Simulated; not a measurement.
# Te: stress in a strained cell

Aim: deform Te (equal xx and yy strain of +2 %) and compute stress, forces and field gradients with LAPW, PAW and all-electron datasets made for the crystal.

Computed with an electronic-structure code (DFT LDA, scalar-relativistic, unless a step's input says otherwise).

## 1. The starting structure

Symmetry: P3_121, No. 152, trigonal system. Conventional cell: a = 4.458 Å, b = 4.458 Å, c = 5.925 Å, α = 90.00°, β = 90.00°, γ = 120.00°. Te (site symmetry 2) has 2 Te at 2.79 Å in its first shell of neighbours.

As a file:

```xyz
3
Lattice="4.4580 0.0000 0.0000 -2.2290 3.8607 0.0000 0.0000 0.0000 5.9250" Properties=species:S:1:pos:R:3 pbc="T T T"
Te    3.3212    0.0000    1.9750
Te   -1.6606    2.8763    3.9500
Te    0.5684    0.9845    0.0000
```

Atoms are numbered in the order of the input: Te1, Te2, Te3.

## 2. The deformed structure

Space group P3_121 before, P3_121 after.

## 3. All-electron LAPW

File input.yaml:

```yaml
crystal:
  lattice:
    - [4.5471594479, 0.0, 0.0]
    - [-2.273579724, 3.9379555969, 0.0]
    - [0.0, 0.0, 5.925]
  atoms:
    - { symbol: Te, position: [0.745, 0.0, 0.3333333333] }
    - { symbol: Te, position: [0.0, 0.745, 0.6666666667] }
    - { symbol: Te, position: [0.255, 0.255, 0.0] }
kpoints:
  mp_grid: { grid: [9, 9, 6] }
  band_path:
    path:
      - [0.0, 0.0, 0.0]
      - [0.5, 0.0, 0.0]
      - [0.3333333333, 0.3333333333, 0.0]
      - [0.0, 0.0, 0.0]
      - [0.0, 0.0, 0.5]
      - [0.5, 0.0, 0.5]
      - [0.3333333333, 0.3333333333, 0.5]
      - [0.0, 0.0, 0.5]
      - [0.5, 0.0, 0.5]
    npoints: 5
scf:
  occupations: { method: fermi_dirac, width: 0.08 }
hamiltonian:
  xc: lda
  pseudopotentials: { kind: all_electron, lapw: { basis_error: 0.0005 } }
output:
  forces: true
  stress: true
  eigenvalues: true
```

Launch:

```
$ dft run input.yaml --threads 1 --pin off --max-ram 4096MiB --backend cpu --events-out ev --progress --plain --runs-dir out
```

What it wrote, shortened:

```text
LAPW: plane waves up to 8.349 Å⁻¹, error target 5.0e-4 eV per atom; small_component_spin mean_spin; Te in spheres of 1.408 Å, 24 of its electrons in bands, Dirac shells []
[...]
Pseudopotentials: kind: all_electron
Pseudopotential: Te, LAPW, valence charge 24, Koelling and Harmon's equation, gaussian nucleus
Functional definition: SPW92
[...]
Crystal: 3 atoms, lattice volume = 106.096 Å³
Basis set: ecut = 265.5481631077227 eV, 1011 PW (Γ), exchange–correlation at level 2
Bands: 44, of which v1, the nominal top of the filled ones, is band 36 counted from 1 (35 counted from 0)
Symmetry: 6 space group operations
Space group: P3121 (ITA 152), of the structure as read, at distance tolerance 4.7e-5 Å
k-points: 62 of 486 (time reversal used)
[...]
SCF iter   1: F=—  HF=-554195.249165 eV  |F-HF|=—  |Δ(HF+E_count)|=         —  Δρ=1.26e-2  dr2=1.28e-1  ethr=1.78e-4  ⟨swp⟩=3.0  Hψ=17943  notcnv=0
[...]
the basis was enlarged: its passes take 526.8 KiB over the memory plan, 1 of 1 planned eigensolver slots
[...]
SCF iter   7: F=-554195.193622 eV  HF=-554195.193622 eV  |F-HF|=1.51e-9  |Δ(HF+E_count)|=   5.47e-7  Δρ=5.27e-6  dr2=4.28e-8  ethr=1.66e-9  ⟨swp⟩=2.9  Hψ=8138  notcnv=0
[...]
NSCF: frozen V_eff on 41 k-points
SCF converged after 7 iterations
Free energy (F): -554195.193622 eV
[...]
E sigma→0 (E₀):  -554195.192622 eV
Entropy (-TS):   -0.002001 eV (-0.667 meV/atom)
Fermi energy:    9.903566 eV
[...]
--- Forces (eV/Å), atoms counted from 1 ---
  atom   1  Te    -0.24517129    -0.00000000     0.00000000
  atom   2  Te     0.12258565    -0.21232457     0.00000000
  atom   3  Te     0.12258565     0.21232457     0.00000000
[...]
--- Stress (GPa, compression-positive) ---
       -1.850606      -0.000000      -0.000000
       -0.000000      -1.850606       0.000000
       -0.000000       0.000000      -1.705890
  P = ⅓ Tr σ = -1.8024 GPa (-18.024 kbar)
--- Band table (eV; the first three rows and the last of 62) ---
[...]
```

Run time: 1.9 min. Hardware: 1 thread of Arm Neoverse V2, shared host; peak memory 0.52 GiB.

In short: pressure -1.80 GPa; gap 0.20 eV, indirect from L–H to H; largest force 0.245 eV/Å.

## 4. PAW on the default files

File input.yaml:

```yaml
crystal:
  lattice:
    - [4.5471594479, 0.0, 0.0]
    - [-2.273579724, 3.9379555969, 0.0]
    - [0.0, 0.0, 5.925]
  atoms:
    - { symbol: Te, position: [0.745, 0.0, 0.3333333333] }
    - { symbol: Te, position: [0.0, 0.745, 0.6666666667] }
    - { symbol: Te, position: [0.255, 0.255, 0.0] }
kpoints:
  mp_grid: { grid: [9, 9, 6] }
scf:
  occupations: { method: fermi_dirac, width: 0.08 }
hamiltonian:
  xc: lda
  pseudopotentials: { kind: paw }
output:
  forces: true
  stress: true
  eigenvalues: true
  efg: { contact_densities: true }
```

Launch:

```
$ dft run input.yaml --threads 1 --pin off --max-ram 4096MiB --backend cpu --events-out ev --progress --plain --runs-dir out
```

What it wrote, shortened:

```text
Te: output.efg is read without spin–orbit coupling, which moves field gradients at and beside such atoms by some per cent and up to a factor of two; PAW files take it under magnetization.noncollinear and magnetization.spin_orbit
[...]
Pseudopotentials: kind: paw
Pseudopotential: Te, paw, valence charge 16, recommended cutoff 420 eV (normal)
Functional definition: SPW92
[...]
Crystal: 3 atoms, lattice volume = 106.096 Å³
Basis set: ecut = 420 eV, 2101 PW (Γ)
Bands: 29, of which v1, the nominal top of the filled ones, is band 24 counted from 1 (23 counted from 0)
Symmetry: 6 space group operations
Space group: P3121 (ITA 152), of the structure as read, at distance tolerance 4.7e-5 Å
k-points: 62 of 486 (time reversal used)
[...]
SCF iter   1: F=—  HF=-20481.457632 eV  |F-HF|=—  |Δ(HF+E_count)|=         —  Δρ=4.06e-3  dr2=6.32e-3  ethr=1.77e-3  ⟨swp⟩=7.2  Hψ=8219  notcnv=0
[...]
  atom   1  Te    -0.24606853    -0.00000000     0.00000000
  atom   2  Te     0.12303426    -0.21310160     0.00000000
  atom   3  Te     0.12303426     0.21310160    -0.00000000
[...]
--- Stress (GPa, compression-positive) ---
       -1.868690      -0.000000      -0.000000
        0.000000      -1.868690      -0.000000
       -0.000000      -0.000000      -1.723935
  P = ⅓ Tr σ = -1.8204 GPa (-18.204 kbar)
--- PAW observables at the nuclei: V_zz in 10²¹ V/m², potentials from the cell's mean, atoms counted from 1 ---
  atom   1  Te V_zz =   -59.773369   η = 0.3283   by run symmetry: allowed
            electrostatic potential = -8646.290932 V   contact ρ = 1463005.939266 e/Å³
  atom   2  Te V_zz =   -59.773369   η = 0.3283   by run symmetry: allowed
            electrostatic potential = -8646.290932 V   contact ρ = 1463005.939258 e/Å³
  atom   3  Te V_zz =   -59.773369   η = 0.3283   by run symmetry: allowed
            electrostatic potential = -8646.290932 V   contact ρ = 1463005.939258 e/Å³
--- Band table (eV; the first three rows and the last of 62) ---
[...]
```

Run time: 17 s. Hardware: 1 thread of Arm Neoverse V2, shared host; peak memory 0.4 GiB.

Read from it: pressure -1.82 GPa; largest force 0.246 eV/Å; Vzz Te1 -59.8 (η = 0.33) (10²¹ V/m²).

## 5. All-electron PAW on datasets made for the crystal

Changes to input.yaml since step 4:

```diff
@@ -15,3 +15,3 @@
   xc: lda
-  pseudopotentials: { kind: paw }
+  pseudopotentials: { kind: all_electron, datasets: crystal }
 output:
```

Launch:

```
$ dft run input.yaml --threads 1 --pin off --max-ram 4096MiB --backend cpu --events-out ev --progress --plain --runs-dir out
```

What it wrote:

```text
hamiltonian.pseudopotentials.datasets: crystal makes datasets for this crystal and solves the spheres of its atoms anew in each pass: cutoff 140.0 eV, the density's 700.0 eV; for an error of 0.50 meV an atom under PBE, 1.5 meV for the cell; an energy difference from a run of another recipe may be off by several times the error for the cell, under r2SCAN by more, where some 0.1 meV an atom stays at smaller errors; Te in spheres of 1.376 Å, 6 of its electrons in bands, 10 on its site; only band paths and densities of states list, in semicore columns, the levels of the semicore shells that are solved separately: 4d of Te
Te: output.efg is read without spin–orbit coupling, which moves field gradients at and beside such atoms by some per cent and up to a factor of two; PAW files take it under magnetization.noncollinear and magnetization.spin_orbit
Engine: dft
Pseudopotentials: kind: all_electron
Pseudopotential: Te, paw, valence charge 16, recommended cutoff 140 eV (normal), Koelling and Harmon's equation, gaussian nucleus
Functional definition: SPW92
  exchange = slater_x
  correlation = pw_c
Crystal: 3 atoms, lattice volume = 106.096 Å³
Basis set: ecut = 140 eV, 413 PW (Γ)
Bands: 13, of which v1, the nominal top of the filled ones, is band 9 counted from 1 (8 counted from 0)
Symmetry: 6 space group operations
Space group: P3121 (ITA 152), of the structure as read, at distance tolerance 4.7e-5 Å
k-points: 62 of 486 (time reversal used)
Non-local potential: Te, projectors of the file, l = 0: 1, l = 1: 1
PAW form: soft (Blöchl's): semilocal exchange-correlation on the pseudo side does not see the compensation charge
PAW one-centre angular grid: Te, 110 points (default); XC on its mesh's 1857 points in the sphere
Initial density: superposition of atomic densities (neutral atoms: chi_scale 0, normalization atom)
Initial wavefunctions: pseudopotential atomic-orbital guess
Functional: x = slater, c = lda
iter 1 solved again at ethr=1.11e-3 eV; its pass at ethr=1.00e-1 eV (dr2=2.00e-1 eV) is discarded
SCF iter   1: F=—  HF=-554195.272277 eV  |F-HF|=—  |Δ(HF+E_count)|=         —  Δρ=1.56e-2  dr2=1.96e-1  ethr=1.11e-3  ⟨swp⟩=5.6  Hψ=5660  notcnv=0
preconditioner: auto → Resta (q_TF=auto, 2.030 Å⁻¹)  ε∞=4.7  [insulator: Δε(μ)=0.303 eV  Ē_g=7.999 eV  σ=0.080 eV  W_gap=0.67  n_scr=20 (ndim 8)  ℏωp=15.3 eV  f_vac=0.000  D(μ)=0.05/eV (n_scr^D=0)  ε∞_Penn≈4.7]
SCF iter   2: F=—  HF=-554195.211827 eV  |F-HF|=—  |Δ(HF+E_count)|=   6.04e-2  Δρ=8.12e-3  dr2=5.32e-2  ethr=1.09e-3  ⟨swp⟩=2.0  Hψ=1461  notcnv=0  defer=2
iter 3 solved again at ethr=3.88e-6 eV; its pass at ethr=2.96e-4 eV (dr2=6.99e-4 eV) is discarded
SCF iter   3: F=—  HF=-554195.194166 eV  |F-HF|=—  |Δ(HF+E_count)|=   1.77e-2  Δρ=9.76e-4  dr2=7.15e-4  ethr=3.88e-6  ⟨swp⟩=3.1  Hψ=3965  notcnv=0
SCF iter   4: F=—  HF=-554195.194077 eV  |F-HF|=—  |Δ(HF+E_count)|=   8.87e-5  Δρ=3.41e-4  dr2=1.05e-4  ethr=3.88e-6  ⟨swp⟩=2.0  Hψ=1404  notcnv=0
SCF iter   5: F=—  HF=-554195.194097 eV  |F-HF|=—  |Δ(HF+E_count)|=   2.01e-5  Δρ=1.50e-4  dr2=2.37e-5  ethr=5.81e-7  ⟨swp⟩=2.2  Hψ=1406  notcnv=0
SCF iter   6: F=—  HF=-554195.194087 eV  |F-HF|=—  |Δ(HF+E_count)|=   1.07e-5  Δρ=2.05e-5  dr2=6.69e-7  ethr=1.32e-7  ⟨swp⟩=2.0  Hψ=1396  notcnv=0
SCF iter   7: F=-554195.194087 eV  HF=-554195.194087 eV  |F-HF|=3.49e-9  |Δ(HF+E_count)|=   3.10e-7  Δρ=4.81e-6  dr2=3.45e-8  ethr=3.72e-9  ⟨swp⟩=3.2  Hψ=1772  notcnv=0
SCF 1 converged in 7 iterations: F = -554195.194079 eV  dr2 = 3.45e-8
  Residual-converged pass: ⟨swp⟩=3.9  Hψ=2019  notcnv=0  max |occ|·‖R‖ = 6.4e-6 eV (tolerance 6.5e-6 eV)  dr2=3.65e-8  dr2_onsite=1.92e-8  max |Δocc| = 5.1e-8
SCF converged after 7 iterations
Free energy (F): -554195.194079 eV
Harris-Foulkes:  -554195.194079 eV  (|F-HF|=3.49e-9)
Internal energy: -554195.192078 eV  (E = F + TS)
E sigma→0 (E₀):  -554195.193079 eV
Entropy (-TS):   -0.002001 eV (-0.667 meV/atom)
Past the cutoff: the bands carry plane waves up to 1.75 times it, of which those up to 1.5 times it add -0.000676 eV an atom, each by itself; the spheres take 0.000125 eV an atom off the energy for waves past 1.75 times it
By the cutoff:   a pressure is off by up to 0.005 GPa (1.2 times the spheres' own share and the shells' term, over an atom's volume, and 0.004 GPa: a bound that held against runs at twice the plane waves)
Past the cutoffs: a stress includes 0.0009 GPa for waves and charges beyond them, in addition to the slope of what the spheres take
In the spheres:  the bands' charges fall short by 5.2e-7 e at most (sound up to 1e-3), those of shells solved beside the bands by 2.7e-7 e (sound up to 5e-4)
Fermi energy:    9.903626 eV
--- Per-component energies (eV) ---
  The terms above E_closure are by the made datasets' own strengths, without shells solved beside the bands.
--- Forces (eV/Å), atoms counted from 1 ---
  atom   1  Te    -0.24550757    -0.00000000     0.00000000
  atom   2  Te     0.12275378    -0.21261579    -0.00000000
  atom   3  Te     0.12275378     0.21261579     0.00000000
  max |Σ_I F_I| component: 5.55e-17 eV/Å
--- Stress (GPa, compression-positive) ---
       -1.851568       0.000000      -0.000000
        0.000000      -1.851568       0.000000
       -0.000000       0.000000      -1.706512
  P = ⅓ Tr σ = -1.8032 GPa (-18.032 kbar)
  It holds what live shells' own plane waves past their cutoff add
--- PAW observables at the nuclei: V_zz in 10²¹ V/m², potentials from the cell's mean, atoms counted from 1 ---
  atom   1  Te V_zz =   -59.953134   η = 0.3270   by run symmetry: allowed
            electrostatic potential = -8642.110362 V   contact ρ = 1462810.889634 e/Å³
  atom   2  Te V_zz =   -59.953134   η = 0.3270   by run symmetry: allowed
            electrostatic potential = -8642.110362 V   contact ρ = 1462810.889607 e/Å³
  atom   3  Te V_zz =   -59.953134   η = 0.3270   by run symmetry: allowed
            electrostatic potential = -8642.110362 V   contact ρ = 1462810.889607 e/Å³
--- Band table (eV; the first three rows and the last of 62) ---
  k-point 0: bands = ["-3.7843", "-0.5417", "-0.5417", "6.6876", "6.8730", "6.8730", "8.1527", "8.1527", "9.1507", "10.7971", "10.7971", "11.3848", "14.7386"]
  k-point 1: bands = ["-3.6846", "-1.4428", "0.3713", "6.4438", "6.7510", "7.1587", "8.1666", "8.2608", "9.0942", "10.6466", "10.6670", "11.1313", "14.5492"]
  k-point 2: bands = ["-3.3883", "-2.2458", "1.1300", "5.9921", "6.9190", "7.2357", "8.3491", "8.4047", "8.9198", "10.4124", "10.4612", "10.6776", "14.1616"]
  k-point 61: bands = ["-2.1673", "-2.1673", "-0.0956", "4.7206", "5.0168", "5.0168", "8.7156", "9.7159", "9.7159", "9.9370", "11.3627", "11.3627", "15.5004"]
  guard bands above this table: 0 of the run's 13 bands, where the rule asks 2: the bands that hold charge and the lowest empty level above them stay in the table. A level can be missing at the table's top as with no guard band: raise scf.n_extra_bands
```

Wall time 13 s (1 thread of Arm Neoverse V2, shared host); peak memory 0.54 GiB.

In short: pressure -1.80 GPa; largest force 0.246 eV/Å; Vzz Te1 -60.0 (η = 0.33) (10²¹ V/m²).

## 6. Stress and forces compared

Stress (GPa, compression positive):

```csv
method,xx,yy,zz,yz,xz,xy
LAPW,-1.85,-1.85,-1.71,0.00,0.00,0.00
PAW,-1.87,-1.87,-1.72,0.00,0.00,0.00
crystal datasets,-1.85,-1.85,-1.71,0.00,0.00,0.00
```

Forces (eV/Å):

```csv
atom,LAPW x,LAPW y,LAPW z,PAW x,PAW y,PAW z,crystal datasets x,crystal datasets y,crystal datasets z
Te1,-0.245,0.000,0.000,-0.246,0.000,0.000,-0.246,0.000,0.000
Te2,0.123,-0.212,0.000,0.123,-0.213,0.000,0.123,-0.213,0.000
Te3,0.123,0.212,0.000,0.123,0.213,0.000,0.123,0.213,0.000
```

| method | pressure (GPa) | gap on the k mesh (eV) | largest force (eV/Å) | Vzz Te1 (10²¹ V/m²) | SCF cycles, by the record's count |
| --- | --- | --- | --- | --- | --- |
| LAPW | -1.80 | 0.22 | 0.245 | – | 7 |
| PAW | -1.82 | – | 0.246 | -59.77 | 7 |
| crystal datasets | -1.80 | – | 0.246 | -59.95 | 7 |

## 7. Summary of results

| quantity | value |
| --- | --- |
| pressure | LAPW -1.80, PAW -1.82, crystal datasets -1.80 GPa |
| largest shear or deviatoric stress (LAPW) | 0.10 GPa |

What this shows: The largest part of the stress beyond the pressure is 0.10 GPa in size, in the zz component; the atoms are carried along and not relaxed. No run of the undeformed cell stands beside it, so pressure and stress hold what the given cell had before the change, as far as its symmetry allows. PAW: stress within 0.02 GPa of LAPW, forces within 1 meV/Å. Crystal datasets: stress within 0.01 GPa of LAPW, forces within 1 meV/Å. Spin-orbit coupling is left out, though the cell holds Te; in elements this heavy it can shift bands and gaps by tenths of an eV.
